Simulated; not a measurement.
# MgSe: a line through an energy map

How does the energy of MgSe (P6_3mc, No. 186; 4 atoms in the cell) vary with c/a of the conventional cell at fixed volume, at shift of Mg1 along [0 0 1] = 0.2 Å?

Method: DFT PBEsol, scalar-relativistic, plane waves, PAW.

**1. The structure to begin with**

It takes space group P6_3mc (No. 186, hexagonal). Conventional cell: a = 4.220 Å, b = 4.220 Å, c = 6.783 Å, α = 90.00°, β = 90.00°, γ = 120.00°. Around Mg (site symmetry 3m) lie 4 Se at 2.57 to 2.58 Å. Around Se (site symmetry 3m) lie 4 Mg at 2.57 to 2.58 Å.

Structure file:

```cif
data_structure
_symmetry_space_group_name_H-M 'P 1'
_symmetry_Int_Tables_number 1
_cell_length_a 4.2201
_cell_length_b 4.2201
_cell_length_c 6.7830
_cell_angle_alpha 90.000
_cell_angle_beta 90.000
_cell_angle_gamma 120.000
_cell_volume 104.61
loop_
_atom_site_label
_atom_site_type_symbol
_atom_site_fract_x
_atom_site_fract_y
_atom_site_fract_z
_atom_site_occupancy
Mg1 Mg 0.66667 0.33333 0.49761 1
Mg2 Mg 0.33333 0.66667 0.99761 1
Se1 Se 0.66667 0.33333 0.87739 1
Se2 Se 0.33333 0.66667 0.37739 1
```

It goes back to a database entry, which need not be the stable form.

This cell was relaxed beforehand with the same method: volume 26.15 Å³/atom, gap on the mesh 2.52 eV.

**2. The scan**

Atoms count from 1 in the order of the input.

The energy is mapped over a free internal coordinate and the cell.

- shift of Mg1 along [0 0 1], its symmetry partners moved as symmetry demands (measured in the relaxed cell): 5 values from −0.4 to 0.4 Å
- c/a of the conventional cell at fixed volume: 5 values from 1.479 to 1.736

Nothing else is relaxed (all other coordinates fixed). Energies count from the relaxed crystal. Points are written as (first, second).

**3. Grid point (0.2 Å, 1.479)**

Contents of input.yaml:

```yaml
crystal:
  lattice:
    - [4.3390439279, 0.0, 0.0]
    - [-2.1695219639, 3.7577222697, 0.0]
    - [0.0, 0.0, 6.4161442561]
  atoms:
    - { symbol: Mg, position: [0.6666666667, 0.3333333333, 0.5270945305] }
    - { symbol: Mg, position: [0.3333333333, 0.6666666667, 1.0270945305] }
    - { symbol: Se, position: [0.6666666667, 0.3333333333, 0.8773908112] }
    - { symbol: Se, position: [0.3333333333, 0.6666666667, 0.3773908112] }
basis:
  ecutwfc: 520.0
kpoints:
  mp_grid: { grid: [6, 6, 4] }
hamiltonian:
  xc: pbesol
scf:
  occupations: { method: gaussian, width: 0.05 }
output:
  forces: true
  stress: true
  eigenvalues: true
```

Command:

```console
> dft run input.yaml --threads 1 --pin off --max-ram 2048MiB --backend cpu --events-out ev --progress --plain --runs-dir out
```

The program printed, shortened:

```text
Warning: RAYON_NUM_THREADS=1 ignored (pool sized by the plan → 1); use --threads N
[...]
Pseudopotentials: kind: paw
Pseudopotential: Mg, paw, valence charge 10, recommended cutoff 420 eV (normal), Mg.paw
Pseudopotential: Se, paw, valence charge 16, recommended cutoff 420 eV (normal), Se.paw
Functional definition: PBEsol
[...]
Crystal: 4 atoms, lattice volume = 104.615 Å³
Basis set: ecut = 520 eV, 2807 PW (Γ), exchange–correlation on 72×72×96 points (8 copies of the dense FFT grid, shifted against one another)
Bands: 32, of which v1, the nominal top of the filled ones, is band 26 counted from 1 (25 counted from 0)
Symmetry: 12 space group operations
Space group: P63mc (ITA 186), of the structure as read, at distance tolerance 4.7e-5 Å
k-points: 21 of 144 (time reversal used)
[...]
SCF iter   1: F=—  HF=-14676.636350 eV  |F-HF|=—  |Δ(HF+E_count)|=         —  Δρ=2.19e-3  dr2=6.75e-3  ethr=1.77e-3  ⟨swp⟩=6.5  Hψ=2922  notcnv=0
[...]
SCF iter   6: F=-14676.634724 eV  HF=-14676.634724 eV  |F-HF|=2.05e-7  |Δ(HF+E_count)|=   3.29e-6  Δρ=7.98e-6  dr2=9.91e-8  ethr=1.92e-10  ⟨swp⟩=5.8  Hψ=3065  notcnv=0
[...]
SCF converged after 6 iterations
Free energy (F): -14676.634724 eV
[...]
E sigma→0 (E₀):  -14676.634724 eV
Fermi energy:    5.413031 eV
[...]
--- Forces (eV/Å), atoms counted from 1 ---
  atom   1  Mg    -0.00000000     0.00000000    -2.75736453
  atom   2  Mg     0.00000000    -0.00000000    -2.75736453
  atom   3  Se    -0.00000000     0.00000000     2.75739816
  atom   4  Se     0.00000000    -0.00000000     2.75739816
[...]
--- Stress (GPa, compression-positive) ---
       -3.465268      -0.000000       0.000000
       -0.000000      -3.465268      -0.000000
        0.000000      -0.000000      16.774352
  P = ⅓ Tr σ = 3.2813 GPa (32.813 kbar)
--- Band table (eV; the first three rows and the last of 21) ---
[...]
```

It took 7.4 s on 1 thread of Arm Neoverse V1, shared host; peak memory 0.36 GiB.

That is 189 meV/atom from the zero.

**4. Grid point (0.2 Å, 1.543)**

input.yaml: that of step 3 with these lines changed.

```diff
@@ -2,5 +2,5 @@
   lattice:
-    - [4.3390439279, 0.0, 0.0]
-    - [-2.1695219639, 3.7577222697, 0.0]
-    - [0.0, 0.0, 6.4161442561]
+    - [4.2779144554, 0.0, 0.0]
+    - [-2.1389572277, 3.7047825936, 0.0]
+    - [0.0, 0.0, 6.6008220047]
   atoms:
```

Command:

```console
> dft run input.yaml --threads 1 --pin off --max-ram 2048MiB --backend cpu --events-out ev --progress --plain --runs-dir out
```

The program printed, shortened:

```text
Warning: RAYON_NUM_THREADS=1 ignored (pool sized by the plan → 1); use --threads N
[...]
[... 4 set-up lines as earlier in the session ...]
[...]
Crystal: 4 atoms, lattice volume = 104.615 Å³
Basis set: ecut = 520 eV, 2803 PW (Γ), exchange–correlation on 64×64×100 points (8 copies of the dense FFT grid, shifted against one another)
Bands: 32, of which v1, the nominal top of the filled ones, is band 26 counted from 1 (25 counted from 0)
[... 2 set-up lines as earlier in the session ...]
k-points: 21 of 144 (time reversal used)
[...]
SCF iter   1: F=—  HF=-14676.952253 eV  |F-HF|=—  |Δ(HF+E_count)|=         —  Δρ=2.17e-3  dr2=6.99e-3  ethr=1.77e-3  ⟨swp⟩=6.3  Hψ=3008  notcnv=0
[...]
SCF iter   6: F=-14676.949861 eV  HF=-14676.949860 eV  |F-HF|=1.66e-7  |Δ(HF+E_count)|=   2.80e-6  Δρ=7.33e-6  dr2=8.53e-8  ethr=1.92e-10  ⟨swp⟩=5.7  Hψ=3020  notcnv=0
[...]
SCF converged after 6 iterations
Free energy (F): -14676.949861 eV
[...]
E sigma→0 (E₀):  -14676.949861 eV
Fermi energy:    5.443084 eV
[...]
--- Forces (eV/Å), atoms counted from 1 ---
  atom   1  Mg     0.00000000     0.00000000    -1.97890548
  atom   2  Mg     0.00000000    -0.00000000    -1.97890548
  atom   3  Se     0.00000000     0.00000000     1.97892825
  atom   4  Se    -0.00000000    -0.00000000     1.97892825
[...]
--- Stress (GPa, compression-positive) ---
       -2.686806       0.000000       0.000000
       -0.000000      -2.686806      -0.000000
        0.000000       0.000000      11.210852
  P = ⅓ Tr σ = 1.9457 GPa (19.457 kbar)
--- Band table (eV; the first three rows and the last of 21) ---
[...]
```

It took 7.2 s on 1 thread of Arm Neoverse V1, shared host; peak memory 0.35 GiB.

That is 110 meV/atom from the zero.

**5. Point (0.2 Å, 1.607)**

input.yaml: that of step 4 with these lines changed.

```diff
@@ -2,5 +2,5 @@
   lattice:
-    - [4.2779144554, 0.0, 0.0]
-    - [-2.1389572277, 3.7047825936, 0.0]
-    - [0.0, 0.0, 6.6008220047]
+    - [4.220065499, 0.0, 0.0]
+    - [-2.1100327495, 3.6546839278, 0.0]
+    - [0.0, 0.0, 6.7830314431]
   atoms:
```

Command:

```console
> dft run input.yaml --threads 1 --pin off --max-ram 2048MiB --backend cpu --events-out ev --progress --plain --runs-dir out
```

The program printed, shortened:

```text
Warning: RAYON_NUM_THREADS=1 ignored (pool sized by the plan → 1); use --threads N
[...]
[... 4 set-up lines as earlier in the session ...]
[...]
Crystal: 4 atoms, lattice volume = 104.615 Å³
Basis set: ecut = 520 eV, 2803 PW (Γ), exchange–correlation on 64×64×108 points (8 copies of the dense FFT grid, shifted against one another)
Bands: 32, of which v1, the nominal top of the filled ones, is band 26 counted from 1 (25 counted from 0)
[... 2 set-up lines as earlier in the session ...]
k-points: 21 of 144 (time reversal used)
[...]
SCF iter   1: F=—  HF=-14677.150800 eV  |F-HF|=—  |Δ(HF+E_count)|=         —  Δρ=2.14e-3  dr2=7.03e-3  ethr=1.77e-3  ⟨swp⟩=6.4  Hψ=3058  notcnv=0
[...]
SCF iter   6: F=-14677.147789 eV  HF=-14677.147789 eV  |F-HF|=1.01e-7  |Δ(HF+E_count)|=   2.25e-6  Δρ=7.45e-6  dr2=8.58e-8  ethr=1.92e-10  ⟨swp⟩=5.8  Hψ=3019  notcnv=0
[...]
SCF converged after 6 iterations
Free energy (F): -14677.147789 eV
[...]
E sigma→0 (E₀):  -14677.147789 eV
Fermi energy:    5.467677 eV
[...]
--- Forces (eV/Å), atoms counted from 1 ---
  atom   1  Mg     0.00000000     0.00000000    -1.38192918
  atom   2  Mg     0.00000000    -0.00000000    -1.38192918
  atom   3  Se    -0.00000000     0.00000000     1.38193099
  atom   4  Se     0.00000000    -0.00000000     1.38193099
[...]
--- Stress (GPa, compression-positive) ---
       -1.854461       0.000000       0.000000
        0.000000      -1.854461      -0.000000
        0.000000       0.000000       6.615958
  P = ⅓ Tr σ = 0.9690 GPa (9.690 kbar)
--- Band table (eV; the first three rows and the last of 21) ---
[...]
```

Wall time 11 s (1 thread of Arm Neoverse V1, shared host); peak memory 0.35 GiB.

That is 61 meV/atom from the zero.

**6. Variant: ecutwfc 14.7 Ry, n_extra_bands 1**

input.yaml: that of step 5 with these lines changed.

```diff
@@ -11,3 +11,3 @@
 basis:
-  ecutwfc: 520.0
+  ecutwfc: "14.7 Ry"
 kpoints:
@@ -18,5 +18,6 @@
   occupations: { method: gaussian, width: 0.05 }
+  n_extra_bands: 1
 output:
   forces: true
+  eigenvalues: true
   stress: true
-  eigenvalues: true
```

Command:

```console
> dft run input.yaml --threads 1 --pin off --max-ram 2048MiB --backend cpu --events-out ev --progress --plain --runs-dir out
```

The program printed, shortened:

```text
Warning: basis.ecutwfc = 200.00368890801178 eV is below the records' recommended 420 eV, and the density's cutoff is lower with it unless basis.ecutrho_ratio is high enough to keep the records' density cutoff: compare with a run at a higher cutoff
Warning: RAYON_NUM_THREADS=1 ignored (pool sized by the plan → 1); use --threads N
scf.n_extra_bands = 1 over 26 filled bands (N_el = 52.0): the run solves 27 bands
[...]
[... 4 set-up lines as earlier in the session ...]
[...]
Crystal: 4 atoms, lattice volume = 104.615 Å³
Basis set: ecut = 200.00368890801178 eV, 687 PW (Γ), exchange–correlation on 40×40×64 points (8 copies of the dense FFT grid, shifted against one another)
Bands: 27, of which v1, the nominal top of the filled ones, is band 26 counted from 1 (25 counted from 0)
[... 1 set-up line as earlier in the session ...]
[...]
SCF iter   7: F=-14667.862851 eV  HF=-14667.862851 eV  |F-HF|=6.94e-8  |Δ(HF+E_count)|=   8.09e-7  Δρ=5.55e-6  dr2=6.12e-8  ethr=1.92e-10  ⟨swp⟩=5.0  Hψ=2139  notcnv=0
[...]
SCF converged after 7 iterations
Free energy (F): -14667.862851 eV
[...]
E sigma→0 (E₀):  -14667.862851 eV
Fermi energy:    5.367529 eV
[...]
--- Forces (eV/Å), atoms counted from 1 ---
  atom   1  Mg     0.00000000     0.00000000    -1.43310343
  atom   2  Mg     0.00000000    -0.00000000    -1.43310343
  atom   3  Se     0.00000000     0.00000000     1.43323859
  atom   4  Se    -0.00000000    -0.00000000     1.43323859
[...]
--- Stress (GPa, compression-positive) ---
       -3.414443       0.000000       0.000000
        0.000000      -3.414443      -0.000000
        0.000000       0.000000       5.406264
  P = ⅓ Tr σ = -0.4742 GPa (-4.742 kbar)
--- Band table (eV; the first three rows and the last of 21) ---
  k-point 0: bands = ["-70.9037", "-70.8933", "-44.6878", "-44.6878", "-44.6193", "-44.5987", "-44.5987", "-44.5895", "-44.5895", "-44.5647", "-44.5647", "-44.5295", "-37.7607", "-37.7288", "-37.7288", "-37.6796", "-37.6796", "-37.6389", "-7.6926", "-7.0962", "0.6249", "3.6822", "3.6822", [...]
[...]
```

Run time: 2 s. Hardware: 1 thread of Arm Neoverse V1, shared host; peak memory 0.26 GiB.

```
    run     ending  energy change  pressure (GPa)  gap (eV)  force (eV/Å)  cycles  time
 step 5  converged              0             1.0      2.47          1.38       6  11 s
variant  converged  +2.32 eV/atom            -0.5      2.45          1.43       7   2 s
```

Changing the cutoff and band count moves the energy by +2.32 eV/atom, and the pressure goes from 1.0 to -0.5 GPa, the gap on the mesh goes from 2.47 to 2.45 eV and the largest force goes from 1.38 to 1.43 eV/Å. The lower cutoff gives the higher energy, as a smaller basis usually does. The log warns that the cutoff is under what these potentials recommend, so the shift is basis error. Cost: 7 SCF cycles against 6, 2 s against 11 s. These settings are too coarse to quote as the system's properties.

**7. Grid point (0.2 Å, 1.672)**

input.yaml: that of step 5 with these lines changed.

```diff
@@ -2,5 +2,5 @@
   lattice:
-    - [4.220065499, 0.0, 0.0]
-    - [-2.1100327495, 3.6546839278, 0.0]
-    - [0.0, 0.0, 6.7830314431]
+    - [4.1652712019, 0.0, 0.0]
+    - [-2.0826356009, 3.6072306745, 0.0]
+    - [0.0, 0.0, 6.962667341]
   atoms:
```

Command:

```console
> dft run input.yaml --threads 1 --pin off --max-ram 2048MiB --backend cpu --events-out ev --progress --plain --runs-dir out
```

The program printed, shortened:

```text
Warning: RAYON_NUM_THREADS=1 ignored (pool sized by the plan → 1); use --threads N
[...]
[... 4 set-up lines as earlier in the session ...]
[...]
Crystal: 4 atoms, lattice volume = 104.615 Å³
Basis set: ecut = 520 eV, 2791 PW (Γ), exchange–correlation on 64×64×108 points (8 copies of the dense FFT grid, shifted against one another)
Bands: 32, of which v1, the nominal top of the filled ones, is band 26 counted from 1 (25 counted from 0)
[... 2 set-up lines as earlier in the session ...]
k-points: 21 of 144 (time reversal used)
[...]
SCF iter   1: F=—  HF=-14677.255084 eV  |F-HF|=—  |Δ(HF+E_count)|=         —  Δρ=2.13e-3  dr2=7.05e-3  ethr=1.77e-3  ⟨swp⟩=6.3  Hψ=2928  notcnv=0
[...]
SCF iter   6: F=-14677.251930 eV  HF=-14677.251930 eV  |F-HF|=5.64e-8  |Δ(HF+E_count)|=   1.91e-6  Δρ=7.94e-6  dr2=8.62e-8  ethr=1.92e-10  ⟨swp⟩=5.7  Hψ=3151  notcnv=0
[...]
SCF converged after 6 iterations
Free energy (F): -14677.251930 eV
[...]
E sigma→0 (E₀):  -14677.251930 eV
Fermi energy:    5.484269 eV
[...]
--- Forces (eV/Å), atoms counted from 1 ---
  atom   1  Mg    -0.00000000    -0.00000000    -0.92886553
  atom   2  Mg    -0.00000000     0.00000000    -0.92886553
  atom   3  Se     0.00000000    -0.00000000     0.92886817
  atom   4  Se     0.00000000     0.00000000     0.92886817
[...]
--- Stress (GPa, compression-positive) ---
       -0.986573      -0.000000       0.000000
       -0.000000      -0.986573       0.000000
        0.000000       0.000000       2.834357
  P = ⅓ Tr σ = 0.2871 GPa (2.871 kbar)
--- Band table (eV; the first three rows and the last of 21) ---
[...]
```

Wall time 9.3 s (1 thread of Arm Neoverse V1, shared host); peak memory 0.35 GiB.

Energy on the map's scale: 35 meV/atom.

**8. The run at (0.2 Å, 1.736)**

input.yaml: that of step 7 with these lines changed.

```diff
@@ -2,5 +2,5 @@
   lattice:
-    - [4.1652712019, 0.0, 0.0]
-    - [-2.0826356009, 3.6072306745, 0.0]
-    - [0.0, 0.0, 6.962667341]
+    - [4.1131937775, 0.0, 0.0]
+    - [-2.0565968888, 3.562130302, 0.0]
+    - [0.0, 0.0, 7.1400930784]
   atoms:
```

Command:

```console
> dft run input.yaml --threads 1 --pin off --max-ram 2048MiB --backend cpu --events-out ev --progress --plain --runs-dir out
```

The program printed, shortened:

```text
Warning: RAYON_NUM_THREADS=1 ignored (pool sized by the plan → 1); use --threads N
[...]
[... 4 set-up lines as earlier in the session ...]
[...]
Crystal: 4 atoms, lattice volume = 104.615 Å³
Basis set: ecut = 520 eV, 2829 PW (Γ), exchange–correlation on 64×64×108 points (8 copies of the dense FFT grid, shifted against one another)
Bands: 32, of which v1, the nominal top of the filled ones, is band 26 counted from 1 (25 counted from 0)
[... 2 set-up lines as earlier in the session ...]
k-points: 21 of 144 (time reversal used)
[...]
SCF iter   1: F=—  HF=-14677.284455 eV  |F-HF|=—  |Δ(HF+E_count)|=         —  Δρ=2.13e-3  dr2=6.97e-3  ethr=1.77e-3  ⟨swp⟩=6.3  Hψ=2935  notcnv=0
[...]
SCF iter   6: F=-14677.281222 eV  HF=-14677.281222 eV  |F-HF|=4.37e-8  |Δ(HF+E_count)|=   1.67e-6  Δρ=8.35e-6  dr2=9.10e-8  ethr=1.92e-10  ⟨swp⟩=5.7  Hψ=3175  notcnv=0
[...]
SCF converged after 6 iterations
Free energy (F): -14677.281222 eV
[...]
E sigma→0 (E₀):  -14677.281222 eV
Fermi energy:    5.491052 eV
[...]
--- Forces (eV/Å), atoms counted from 1 ---
  atom   1  Mg     0.00000000     0.00000000    -0.58923599
  atom   2  Mg     0.00000000    -0.00000000    -0.58923599
  atom   3  Se    -0.00000000     0.00000000     0.58925367
  atom   4  Se    -0.00000000     0.00000000     0.58925367
[...]
--- Stress (GPa, compression-positive) ---
       -0.094803      -0.000000      -0.000000
        0.000000      -0.094803       0.000000
       -0.000000       0.000000      -0.276571
  P = ⅓ Tr σ = -0.1554 GPa (-1.554 kbar)
--- Band table (eV; the first three rows and the last of 21) ---
[...]
```

It took 9.8 s on 1 thread of Arm Neoverse V1, shared host; peak memory 0.35 GiB.

That is 27 meV/atom from the zero.

**9. Results**

```
c/a of the conventional cell at fixed volume  step  energy (meV/atom)  slope (meV/atom per unit)  pressure (GPa)  band gap on the k-mesh (eV)  largest force on an atom (eV/Å)
                                       1.479     3                189                      −1490            3.28                         2.57                             2.76
                                       1.543     4                110                       −980            1.95                         2.54                             1.98
                                       1.607     5                 61                       −573            0.97                         2.47                             1.38
                                       1.672     7                 35                       −249            0.29                         2.37                             0.93
                                       1.736     8                 27                         11           −0.15                         2.23                             0.59
```

Energies count from the relaxed crystal. Slopes come from the forces and the stress, not from differences of energies.

```
                                                               run                                                                                               outcome
step 6, run with ecutwfc 14.7 Ry, n_extra_bands 1 (against step 5)  +2.32 eV/atom; the pressure goes from 1.0 to -0.5 GPa; the gap on the mesh goes from 2.47 to 2.45 eV
```

The highest point, at 1.479, lies 162 meV/atom above the lowest. This is one cut through a surface in two coordinates; the map's lowest point lies off it.
